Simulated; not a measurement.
# NiTe2 (P-3m1): from the first guess to the electronic structure, part 3 of 4

Aim: bring NiTe2 (P-3m1) to zero pressure, then compute its bands, density of states and charges.

DFT PBE+U (U_eff = 6.2 eV on Ni 3d), scalar-relativistic, plane waves, PAW. The runs add the D3(BJ) dispersion term to the functional named.

## 5. Next volume: 22.421 Å³/atom, shape and atoms relaxed

The COD entry's cell or inner coordinates are ideal or old and differ from later refinements, so a difference from it is no clean test against experiment.

Contents of input.yaml:

```yaml
crystal:
  lattice:
    - [3.8819102153, 1.55027e-05, 3.25974e-05]
    - [-1.9409416819, 3.3618096076, 0.0]
    - [4.47212e-05, 2.58198e-05, 5.1541419576]
  atoms:
    - { symbol: Ni, position: [0.0, 0.0, 0.0], spin: 0.64 }
    - { symbol: Te, position: [0.33332711, 0.666663555, 0.2560833775] }
    - { symbol: Te, position: [0.66667289, 0.333336445, 0.7439166225] }
basis:
  ecutwfc: 420
  ecutrho_ratio: 4
kpoints:
  mp_grid: { grid: [8, 8, 6] }
hamiltonian:
  xc: pbe
  hubbard:
    sites:
      - { species: Ni, l: d, u_eff: 6.2, starting_ns: start.occupation_matrices }
    ns_hold: { iters: 6 }
  dispersion: d3bj
scf:
  occupations: { method: gaussian, width: 0.05 }
  lower_state_search: "off"
output:
  forces: true
  stress: true
  eigenvalues: true
  populations: true
magnetization:
  spin_polarized: true
relax:
  f_tol: 0.01
  max_steps: 40
  cell: { stress_tol: 0.1, fix: [volume] }
```

The open shells start from the occupation matrices of the run at the neighbouring geometry (file start.occupation_matrices).

Launch:

```sh
> dft run input.yaml --threads 4 --pin off --max-ram 10240MiB --backend cpu --events-out ev --progress --plain --runs-dir out
```

The program printed:

```text
Warning: 8 symmetry operations that the atoms keep within the bar at which the run's group was sought (crystal.symmetry.tolerance 1.0e-5, or twice it) were not taken beside the 4 unitary ones that the detection took (of a slab, those that keep its plane). If the more symmetric cell is meant, write the vectors of crystal.lattice to more decimals, or, with the positions in fractional coordinates, give it by lengths and angles (which lays the cell in the standard orientation, to which the deck's other Cartesian keys then refer), with the lengths that are meant to be equal typed equal, the angles likewise, and each angle that the symmetry fixes typed at its exact value (of a frozen-density pass: in the run whose state it reads). The detection then takes those 8 too, where the atoms keep them as a group. The lattice (crystal.lattice as typed, or as saved on a frozen-density pass laid at its state's geometry) misses each of them by more than the tolerance, the farthest off changing a squared length by the fraction 3.8e-5. The run does not impose them: its cell is that one, or, where this deck is also told that its lattice was moved onto its group, that cell laid onto the operations that were taken. If the cell is strained on purpose, what lies past the tolerance is rightly left out.
Warning: RAYON_NUM_THREADS=4 ignored (pool sized by the plan → 4); use --threads N
Ni: projections on atomic orbitals take those of the free atom [Ne] 3s2 3p6 3d8 4s2, of charge +0.00 (hamiltonian.pseudopotentials.projection_atoms); the dataset's partial waves leave at most 1.6e-6 of an orbital's norm unspanned inside its sphere
Te: projections on atomic orbitals take those of the free atom [Kr] 4d10 5s2 5p4, of charge +0.00 (hamiltonian.pseudopotentials.projection_atoms); the dataset's partial waves leave at most 7.8e-6 of an orbital's norm unspanned inside its sphere
hamiltonian.hubbard.sites[].starting_ns: atoms 0 take their starting occupation matrices from start.occupation_matrices, whose run converged (SHA-256 )
Engine: dft, aarch64-unknown-linux-gnu
Pseudopotentials: kind: paw
Pseudopotential: Ni, paw, valence charge 18, recommended cutoff 420 eV (normal), Ni.paw
Pseudopotential: Te, paw, valence charge 16, recommended cutoff 420 eV (normal), Te.paw
Functional definition: PBE
  parameter kappa = 0.804
  parameter beta = 0.06672455060314922
  exchange = pbe_x(kappa = kappa, mu = beta*pi^2/3)
  correlation = pbe_c(beta = beta)
Crystal: 3 atoms, lattice volume = 67.263 Å³
Basis set: ecut = 420 eV, 1325 PW (Γ), exchange–correlation on 54×54×72 points (8 copies of the dense FFT grid, shifted against one another)
Bands: 31, of which v1, the nominal top of the filled ones, is band 25 counted from 1 (24 counted from 0)
Symmetry: 4 space group operations
Space group: C2/m (ITA 12), of the structure as read, at distance tolerance 4.1e-5 Å
Magnetic group: BNS 12.58 (UNI 65), of the structure as read, at distance tolerance 4.1e-5 Å
k-points: 114 of 384
Non-local potential: Ni, projectors of the file, l = 0: 3, l = 1: 2, l = 2: 3, l = 3: 1
Non-local potential: Te, projectors of the file, l = 0: 2, l = 1: 2, l = 2: 2, l = 3: 2
PAW form: soft (Blöchl's): semilocal exchange-correlation on the pseudo side does not see the compensation charge
PAW one-centre angular grid: Ni, 590 points (default); XC on 64 Gauss nodes
PAW one-centre angular grid: Te, 590 points (default); XC on 64 Gauss nodes
Initial density: superposition of atomic densities (chi_scale 0.1, normalization cell)
Starting moments: Σ|m| = 0.64 μB on 1 of 3 sites
Initial wavefunctions: pseudopotential atomic-orbital guess
Functional: x = pbe(κ = 0.804, μ = 0.2195149727645171), c = pbe(β = 0.06672455060314922)
SCF iter   1: F=—  HF=-19802.432290 eV  |F-HF|=—  |Δ(HF+E_count)|=         —  Δρ=1.17e-1 (↑6.13e-2 ↓1.17e-1)  dr2=2.15e1  dr2_m=5.03e-1  M=0.062 μB ∫|m|=0.145 μB  β_m=0.30  ethr=3.10e-3  ⟨swp⟩=6.7  Hψ=29265  notcnv=0
preconditioner: auto → Kerker (q_TF=auto, 2.597 Å⁻¹)  [metal: Δε(μ)=0.013 eV  Ē_g=10.736 eV  σ=0.050 eV  W_gap=0.14  n_scr=22 (ndim 8)  ℏωp=21.2 eV  f_vac=0.002  D(μ)=1.54/eV (n_scr^D=8)]
spin=Collinear: Kerker preconditioning applied to the charge; magnetization (m = ρ↑ − ρ↓) channel mixes plain (no charge-response kernel on spin).
SCF iter   2: F=—  HF=-19799.795516 eV  |F-HF|=—  |Δ(HF+E_count)|=    2.64e0  Δρ=2.45e-2 (↑2.05e-2 ↓2.45e-2)  dr2=1.40e0  dr2_m=1.90e-2  M=0.349 μB ∫|m|=0.484 μB  β_m=0.30  ethr=3.10e-3  ⟨swp⟩=3.9  Hψ=16924  notcnv=0  defer=363
SCF iter   3: F=—  HF=-19799.448875 eV  |F-HF|=—  |Δ(HF+E_count)|=   3.47e-1  Δρ=1.96e-2 (↑1.26e-2 ↓1.96e-2)  dr2=1.68e0  dr2_m=1.42e-2  M=0.320 μB ∫|m|=0.442 μB  β_m=0.30  ethr=2.79e-3  ⟨swp⟩=2.0  Hψ=11658  notcnv=0  defer=362
SCF iter   4: F=—  HF=-19799.294735 eV  |F-HF|=—  |Δ(HF+E_count)|=   1.54e-1  Δρ=5.16e-2 (↑2.21e-2 ↓5.16e-2)  dr2=3.05e0  dr2_m=1.52e-1  M=0.425 μB ∫|m|=0.824 μB  β_m=1.00  ethr=2.79e-3  ⟨swp⟩=3.1  Hψ=10859  notcnv=0  defer=358
SCF iter   5: F=—  HF=-19799.063201 eV  |F-HF|=—  |Δ(HF+E_count)|=   2.32e-1  Δρ=5.68e-3 (↑5.68e-3 ↓5.65e-3)  dr2=3.06e-2  dr2_m=1.60e-2  M=0.401 μB ∫|m|=0.708 μB  β_m=0.30  ethr=2.79e-3  ⟨swp⟩=2.1  Hψ=9938  notcnv=0  defer=373
SCF iter   6: F=—  HF=-19799.130914 eV  |F-HF|=—  |Δ(HF+E_count)|=   6.77e-2  Δρ=1.48e-2 (↑1.12e-2 ↓1.48e-2)  dr2=4.52e-1  dr2_m=2.30e-3  M=0.436 μB ∫|m|=0.825 μB  β_m=1.00  ethr=6.12e-5  ⟨swp⟩=2.9  Hψ=14072  notcnv=0  defer=375
SCF iter   7: F=—  HF=-19799.088594 eV  |F-HF|=—  |Δ(HF+E_count)|=   4.23e-2  Δρ=1.33e-2 (↑3.35e-3 ↓1.33e-2)  dr2=1.37e-1  dr2_m=1.61e-2  M=0.404 μB ∫|m|=0.716 μB  β_m=0.30  ethr=6.12e-5  ⟨swp⟩=3.0  Hψ=12597  notcnv=0  defer=375
Mixer restart at iter 7: flushing history
SCF iter   8: F=—  HF=-19799.101887 eV  |F-HF|=—  |Δ(HF+E_count)|=         —  Δρ=9.22e-3 (↑2.31e-3 ↓9.22e-3)  dr2=6.55e-2  dr2_m=7.69e-3  M=0.408 μB ∫|m|=0.714 μB  β_m=0.30  ethr=6.12e-5  ⟨swp⟩=2.0  Hψ=7772  notcnv=0  defer=373
SCF iter   9: F=—  HF=-19799.108249 eV  |F-HF|=—  |Δ(HF+E_count)|=   6.36e-3  Δρ=2.44e-3 (↑1.01e-3 ↓2.44e-3)  dr2=2.25e-3  dr2_m=1.62e-3  M=0.423 μB ∫|m|=0.728 μB  β_m=1.00  ethr=6.12e-5  ⟨swp⟩=2.0  Hψ=9369  notcnv=0  defer=373
SCF iter  10: F=—  HF=-19799.112665 eV  |F-HF|=—  |Δ(HF+E_count)|=   4.42e-3  Δρ=3.18e-3 (↑1.84e-3 ↓3.18e-3)  dr2=1.46e-2  dr2_m=2.87e-4  M=0.422 μB ∫|m|=0.713 μB  β_m=0.30  ethr=4.51e-6  ⟨swp⟩=2.0  Hψ=12835  notcnv=0  defer=373
SCF iter  11: F=—  HF=-19799.111940 eV  |F-HF|=—  |Δ(HF+E_count)|=   7.25e-4  Δρ=5.49e-4 (↑4.99e-4 ↓5.49e-4)  dr2=2.48e-4  dr2_m=5.40e-6  M=0.429 μB ∫|m|=0.722 μB  β_m=1.00  ethr=4.51e-6  ⟨swp⟩=2.0  Hψ=11825  notcnv=0  defer=373
SCF iter  12: F=—  HF=-19799.112354 eV  |F-HF|=—  |Δ(HF+E_count)|=   4.14e-4  Δρ=2.20e-4 (↑1.95e-4 ↓2.20e-4)  dr2=6.20e-5  dr2_m=8.06e-7  M=0.431 μB ∫|m|=0.722 μB  β_m=1.00  ethr=4.95e-7  ⟨swp⟩=2.0  Hψ=12860  notcnv=0  defer=375
SCF iter  13: F=—  HF=-19799.112654 eV  |F-HF|=—  |Δ(HF+E_count)|=   3.00e-4  Δρ=1.82e-4 (↑6.51e-5 ↓1.82e-4)  dr2=3.13e-5  dr2_m=5.62e-6  M=0.432 μB ∫|m|=0.723 μB  β_m=1.00  ethr=1.24e-7  ⟨swp⟩=2.0  Hψ=12418  notcnv=0  defer=375
SCF iter  14: F=—  HF=-19799.112730 eV  |F-HF|=—  |Δ(HF+E_count)|=   7.56e-5  Δρ=3.53e-4 (↑1.39e-4 ↓3.53e-4)  dr2=1.53e-4  dr2_m=7.32e-6  M=0.433 μB ∫|m|=0.725 μB  β_m=1.00  ethr=6.27e-8  ⟨swp⟩=2.0  Hψ=11366  notcnv=0  defer=375
SCF iter  15: F=—  HF=-19799.112752 eV  |F-HF|=—  |Δ(HF+E_count)|=   2.26e-5  Δρ=4.58e-5 (↑3.57e-5 ↓4.58e-5)  dr2=2.18e-6  dr2_m=1.46e-7  M=0.433 μB ∫|m|=0.725 μB  β_m=0.30  ethr=6.27e-8  ⟨swp⟩=2.0  Hψ=8701  notcnv=0  defer=375
Mixer restart at iter 15: flushing history
spin-set hold released at iteration 15 (site moments' squared step at or under half its running peak, from the soft ceiling on): the magnetisation degrees of freedom join the quasi-Newton model from the next iteration; the mixer history was flushed
SCF iter  16: F=—  HF=-19799.112782 eV  |F-HF|=—  |Δ(HF+E_count)|=   2.97e-5  Δρ=3.95e-5 (↑3.74e-5 ↓3.95e-5)  dr2=2.01e-6  dr2_m=5.25e-7  M=0.433 μB ∫|m|=0.726 μB  β_m=0.65  ethr=4.36e-9  ⟨swp⟩=2.0  Hψ=12351  notcnv=0  defer=375
SCF iter  17: F=—  HF=-19799.112822 eV  |F-HF|=—  |Δ(HF+E_count)|=   4.02e-5  Δρ=1.61e-4 (↑1.61e-4 ↓3.15e-5)  dr2=7.61e-6  dr2_m=4.48e-6  M=0.434 μB ∫|m|=0.728 μB  β_m=0.74  ethr=4.02e-9  ⟨swp⟩=2.6  Hψ=12990  notcnv=0  defer=375
SCF iter  18: F=—  HF=-19799.112832 eV  |F-HF|=—  |Δ(HF+E_count)|=   9.72e-6  Δρ=3.35e-4 (↑5.95e-5 ↓3.35e-4)  dr2=8.21e-5  dr2_m=1.20e-5  M=0.435 μB ∫|m|=0.731 μB  β_m=0.11  ethr=4.02e-9  ⟨swp⟩=2.5  Hψ=12874  notcnv=0  defer=375  recentre
SCF iter  19: F=—  HF=-19799.112824 eV  |F-HF|=—  |Δ(HF+E_count)|=   8.28e-6  Δρ=9.69e-5 (↑9.69e-5 ↓5.23e-5)  dr2=1.05e-6  dr2_m=3.18e-6  M=0.435 μB ∫|m|=0.730 μB  β_m=0.25  ethr=4.02e-9  ⟨swp⟩=2.2  Hψ=12578  notcnv=0  defer=375
SCF iter  20: F=—  HF=-19799.112830 eV  |F-HF|=—  |Δ(HF+E_count)|=   6.38e-6  Δρ=5.69e-5 (↑5.69e-5 ↓9.10e-6)  dr2=1.14e-6  dr2_m=5.41e-7  M=0.436 μB ∫|m|=0.733 μB  β_m=0.67  ethr=2.10e-9  ⟨swp⟩=2.5  Hψ=12829  notcnv=0  defer=375
SCF iter  21: F=—  HF=-19799.112833 eV  |F-HF|=—  |Δ(HF+E_count)|=   2.69e-6  Δρ=3.26e-5 (↑2.35e-5 ↓3.26e-5)  dr2=1.63e-6  dr2_m=1.99e-8  M=0.436 μB ∫|m|=0.736 μB  β_m=0.75  ethr=2.10e-9  ⟨swp⟩=2.8  Hψ=13463  notcnv=0  defer=375
iter 22 did not close the SCF: its close was put off for a magnetic moment that had not settled (scf_convergence_deferred on its scf_iter line)
SCF iter  22: F=-19799.112833 eV  HF=-19799.112833 eV  |F-HF|=6.51e-10  |Δ(HF+E_count)|=   1.40e-7  Δρ=3.07e-6 (↑3.07e-6 ↓2.98e-6)  dr2=1.66e-8  dr2_m=3.80e-9  M=0.436 μB ∫|m|=0.736 μB  β_m=0.88  ethr=2.00e-10  ⟨swp⟩=9.8  Hψ=34640  notcnv=0
iter 23 did not close the SCF: its close was put off for a magnetic moment that had not settled (scf_convergence_deferred on its scf_iter line)
SCF iter  23: F=-19799.112832 eV  HF=-19799.112833 eV  |F-HF|=5.35e-8  |Δ(HF+E_count)|=   1.95e-8  Δρ=7.45e-6 (↑3.57e-6 ↓7.45e-6)  dr2=6.74e-8  dr2_m=2.60e-9  M=0.437 μB ∫|m|=0.737 μB  β_m=0.94  ethr=3.31e-11  ⟨swp⟩=2.0  Hψ=21719  notcnv=0  recentre
SCF iter  24: F=-19799.112833 eV  HF=-19799.112833 eV  |F-HF|=5.71e-10  |Δ(HF+E_count)|=   3.50e-9  Δρ=1.59e-6 (↑4.83e-7 ↓1.59e-6)  dr2=2.27e-9  dr2_m=2.28e-10  M=0.437 μB ∫|m|=0.737 μB  ethr=3.31e-11  ⟨swp⟩=2.0  Hψ=23974  notcnv=0
SCF 1 converged in 24 iterations: F = -19799.112833 eV  dr2 = 2.27e-9
relax step   1: F+E_penalty+E_count = -19799.11283254 eV  Δ(F+E_penalty+E_count) = +0.000e0 eV  max|allowed force component| = 6.179e-2 eV/Å  Δτ_max = 0.0000 Å  P = -1.440 GPa  Ω = 67.263 Å³  fix = [volume]  reactions: volume -1.440 GPa  (24 SCF iters, dr2 threshold 1.00e-7 eV, accepted)
[... 25 lines left out ...]
relax step   2: F+E_penalty+E_count = -19799.11344121 eV  Δ(F+E_penalty+E_count) = -6.087e-4 eV  max|allowed force component| = 3.511e-2 eV/Å  Δτ_max = 0.0164 Å  P = -1.771 GPa  Ω = 67.263 Å³  fix = [volume]  reactions: volume -1.771 GPa  (16 SCF iters, dr2 threshold 2.39e-7 eV, accepted)
[... 23 lines left out ...]
relax step   3: F+E_penalty+E_count = -19799.11364205 eV  Δ(F+E_penalty+E_count) = -2.008e-4 eV  max|allowed force component| = 1.125e-3 eV/Å  Δτ_max = 0.0057 Å  P = -1.671 GPa  Ω = 67.263 Å³  energy of the carried Pulay correction = +1.128e-17 eV  fix = [volume]  reactions: volume -1.671 GPa  (16 SCF iters, dr2 threshold 7.70e-8 eV, accepted)
[... 12 lines left out ...]
relax step   4: F+E_penalty+E_count = -19799.11363842 eV  Δ(F+E_penalty+E_count) = +3.635e-6 eV  max|allowed force component| = 1.114e-3 eV/Å  Δτ_max = 0.0000 Å  P = -1.671 GPa  Ω = 67.263 Å³  fix = [volume]  reactions: volume -1.671 GPa  stress off target by 1.13e-2 GPa on what of the cell is left free  SCF on the basis re-selected at this cell (its energy is not comparable with the rows above)  (7 SCF iters)
basis re-selected at this cell: Δ(F+E_penalty+E_count) = +3.635e-6 eV, ΔP = +0.000 GPa vs the last step (what re-selecting the basis moved, of the pressure what is left beyond the Pulay correction that the steps carried, after the strain that the cell walked since its last selection, with what the two solves' SCF thresholds leave and, on support functions, any second-order correction that the steps lacked; it is no measure of the basis error at this ecutwfc). This SCF's stress stands 1.13e-2 GPa from its target on what of the cell is left free (relax.cell.stress_tol is 1.00e-1 GPa) and its largest allowed force component is 1.11e-3 eV/Å (relax.f_tol is 1.00e-2 eV/Å): within both
SCF converged after 7 iterations
Stability not checked: this state was not tested for a lower state beside it, because at the end of the SCF the Hubbard occupations were still held fixed (held_rows; see scf.lower_state_search)
Magnetization: 0.4408 μB (25.2204 up, 24.7796 down)
Absolute magnetization: 0.7659 μB (∫|ρ↑−ρ↓|, with the PAW one-centre terms)
Spin contamination: 0.1297 ħ² per cell (⟨S²⟩ above its minimum at these occupations)
Per-site moments (μB) at R_I (Å): [(0.5567531545185368, 1.0754901931179137), (-0.032129488598891656, 1.0754901931179137), (-0.03212948859889192, 1.075490193117914)]
Free energy (F): -19799.113638 eV
Harris-Foulkes:  -19799.113638 eV  (|F-HF|=3.64e-12)
Internal energy: -19799.111469 eV  (E = F + TS)
E sigma→0 (E₀):  -19799.112554 eV
Entropy (-TS):   -0.002170 eV (-0.723 meV/atom)
Fermi energy:    12.415376 eV
--- Per-component energies (eV) ---
  E_band       = -811.219872
  E_kinetic    = 647.782156
  E_local      = -6857.303008  (includes V_loc(G=0)·N_el)
  E_nonlocal   = 24.520855
  E_hartree    = 3507.316643
  E_xc         = -333.502668
  E_vxc        = -317.884035  (∫ρ·V_xc dr)
  E_hubbard    = 2.367516  (on-site DFT+U / exact-exchange correction)
  E_vhub       = -23.030221  (the Hubbard potential's part of the band-sum identity)
  E_paw        = -10962.694309  (= ΣΔE_a)
  E_vpaw       = -1299.938892  (= ΣTr[D̂ρ^β])
  E_aug_tail   = 0.000199  (compensation charges beyond the density's cutoff)
  E_ewald      = -5826.113906
  E_disp       = -1.484947  (pairwise vdW)
  E_smearing   = -0.002170  (= −TS)
  E_closure    = -0.000000  (closes the sum)
  Σ components = -19799.113638   (vs F -19799.113638, Δ=0.00e0)
  E_U(N_0), held occupations = 2.367511790 eV
--- Specified on-site occupations, and those of the state reported ---
  electrons in the specified blocks: 8.9445 specified, 8.9565 found
  site 0 (l=d) ↓: largest change of an orbital's occupation 0.0116; electrons 4.1849 specified, 4.2052 found; spectral distance 0.0164
  site 0 (l=d) ↑: largest change of an orbital's occupation 0.0029; electrons 4.7595 specified, 4.7513 found; spectral distance 0.0043
--- Forces (eV/Å), atoms counted from 1 ---
  atom   1  Ni    -0.00000000     0.00000000     0.00000000
  atom   2  Te    -0.00002671    -0.00001542     0.00111375
  atom   3  Te     0.00002671     0.00001542    -0.00111375
  max |Σ_I F_I| component: 0.00e0 eV/Å
--- Stress (GPa, compression-positive) ---
       -1.665331       0.000132       0.000013
        0.000132      -1.665484       0.000008
        0.000013       0.000008      -1.682314
  P = ⅓ Tr σ = -1.6710 GPa (-16.710 kbar)
--- Band table (eV; the first three rows and the last of 228) ---
  k-point 0 ↑: bands = ["-90.0557", "-50.5133", "-50.5132", "-50.4407", "-24.8068", "-24.8063", "-24.8062", "-24.8016", "-24.7774", "-24.7774", "-24.7580", "-24.7580", "-24.7574", "-24.7574", "-1.2718", "2.3001", "6.1497", "7.4863", "7.4864", "8.3209", "8.3210", "9.1149", "12.7324", "12.7326", "12.8259", "12.8260", "15.0133", "15.9321", "17.9271", "19.0762", "19.0764"]
[... 3 lines left out ...]
Occupation matrices written to <dir>
--- Relaxed structure (3 steps of the walk, 3 accepted, 1 SCFs on fresh bases) ---
  F+E_penalty+E_count = -19799.11363842 eV   max|allowed force component| = 1.114e-3 eV/Å   (the final SCF, on the basis selected at the relaxed cell)
  cell:  # Å, volume = 67.2630 Å³
    - [3.887399719946775, 1.7468182548056088e-5, 4.139407988172119e-5]
    - [-1.9436847320655446, 3.3665607098542054, -1.0260325361956118e-12]
    - [5.658619740423779e-5, 3.267005786995747e-5, 5.139598590190342]
  atoms:
    - { symbol: Ni, position: [7.273317751363886e-23, -3.353993477911035e-28, -4.600013991522966e-28] }
    - { symbol: Te, position: [0.33332386803444575, 0.6666619340172228, 0.25816022737770755] }
    - { symbol: Te, position: [0.666676131965554, 0.333338065982777, 0.7418397726222924] }
--- Löwdin populations: 3 sites ---
  site symbol       q [e]    m [muB]
     0     Ni     17.6439     0.5346
     1     Te     16.0323    -0.0432
     2     Te     16.0323    -0.0432
  spilling = 0.005832 (of n_electrons = 50.000000)
```

Wall time 48 s (4 threads of Arm Neoverse V2, shared host); peak memory 0.81 GiB.

Relaxation path:

| step | energy from step 1 (meV/atom) | largest force component (eV/Å) | pressure (GPa) | volume (Å³/atom) |
| --- | --- | --- | --- | --- |
| 1 | 0.0 | 0.062 | -1.44 | 22.421 |
| 2 | -0.2 | 0.035 | -1.77 | 22.421 |
| 3 | -0.3 | 0.001 | -1.67 | 22.421 |
| 4 | -0.3 | 0.001 | -1.67 | 22.421 |

Step 1 is the start. Step 4 repeats the geometry before it on a plane-wave basis chosen anew for the final cell, which leaves the energy as it was.

This gives: volume 22.421 Å³/atom, pressure -1.67 GPa, no gap, moments in the atoms' spheres Ni 0.56 μB.

## 6. Stepping to 21.728 Å³/atom, shape and atoms relaxed

Contents of input.yaml:

```yaml
crystal:
  lattice:
    - [3.8469256965, 1.72863e-05, 4.09631e-05]
    - [-1.9234478779, 3.3315094502, 0.0]
    - [5.5997e-05, 3.23299e-05, 5.0860871819]
  atoms:
    - { symbol: Ni, position: [0.0, 0.0, 0.0], spin: 0.61 }
    - { symbol: Te, position: [0.333323868, 0.666661934, 0.2581602274] }
    - { symbol: Te, position: [0.666676132, 0.333338066, 0.7418397726] }
basis:
  ecutwfc: 420
  ecutrho_ratio: 4
kpoints:
  mp_grid: { grid: [8, 8, 6] }
hamiltonian:
  xc: pbe
  hubbard:
    sites:
      - { species: Ni, l: d, u_eff: 6.2, starting_ns: start.occupation_matrices }
    ns_hold: { iters: 6 }
  dispersion: d3bj
scf:
  occupations: { method: gaussian, width: 0.05 }
  lower_state_search: "off"
output:
  forces: true
  stress: true
  eigenvalues: true
  populations: true
magnetization:
  spin_polarized: true
relax:
  f_tol: 0.04
  max_steps: 40
  cell: { stress_tol: 0.4, fix: [volume] }
```

start.occupation_matrices holds the open shells' occupation matrices from the neighbouring geometry.

Launch:

```sh
> dft run input.yaml --threads 4 --pin off --max-ram 10240MiB --backend cpu --events-out ev --progress --plain --runs-dir out
```

The program printed, shortened:

```text
Warning: 4 symmetry operations that the atoms keep within the bar at which the run's group was sought (crystal.symmetry.tolerance 1.0e-5, or twice it) were not taken beside the 4 unitary ones that the detection took (of a slab, those that keep its plane). If the more symmetric cell is [...]
Warning: RAYON_NUM_THREADS=4 ignored (pool sized by the plan → 4); use --threads N
[...]
    - [3.857473761589063, 3.162680875304267e-5, 5.6017801695221794e-5]
    - [-1.9287094911997165, 3.3406228317693536, -5.575038318000168e-12]
    - [7.635024003915893e-5, 4.4080840081337487e-5, 5.05833156328996]
  atoms:
    - { symbol: Ni, position: [1.8980646534915117e-23, 4.1271448089475674e-23, 1.1369076801106208e-19] }
    - { symbol: Te, position: [0.33332142203778803, 0.6666607110188939, 0.26074714245768293] }
    - { symbol: Te, position: [0.6666785779622122, 0.3333392889811061, 0.7392528575423168] }
--- Löwdin populations: 3 sites ---
  site symbol       q [e]    m [muB]
     0     Ni     17.6850     0.4027
     1     Te     16.0057    -0.0281
     2     Te     16.0057    -0.0281
  spilling = 0.006073 (of n_electrons = 50.000000)
```

Run time: 60 s. Hardware: 4 threads of Arm Neoverse V2, shared host; peak memory 0.8 GiB.

Step by step:

| step | energy from step 1 (meV/atom) | largest force component (eV/Å) | pressure (GPa) | volume (Å³/atom) |
| --- | --- | --- | --- | --- |
| 1 | 0.0 | 0.090 | 0.21 | 21.728 |
| 2 | -0.3 | 0.055 | -0.04 | 21.728 |
| 3 | -0.5 | 0.014 | -0.08 | 21.728 |
| 4 | -0.5 | 0.014 | -0.08 | 21.728 |

Step 1 is the start. Step 4 repeats the geometry before it on a plane-wave basis chosen anew for the final cell, which leaves the energy as it was. The run keeps the 4 symmetry operations that it found, so it can't reach a distortion that breaks them.

Result: volume 21.728 Å³/atom, pressure -0.08 GPa, no gap, moments in the atoms' spheres Ni 0.42 μB.

(Continued in part 4 of 4.)
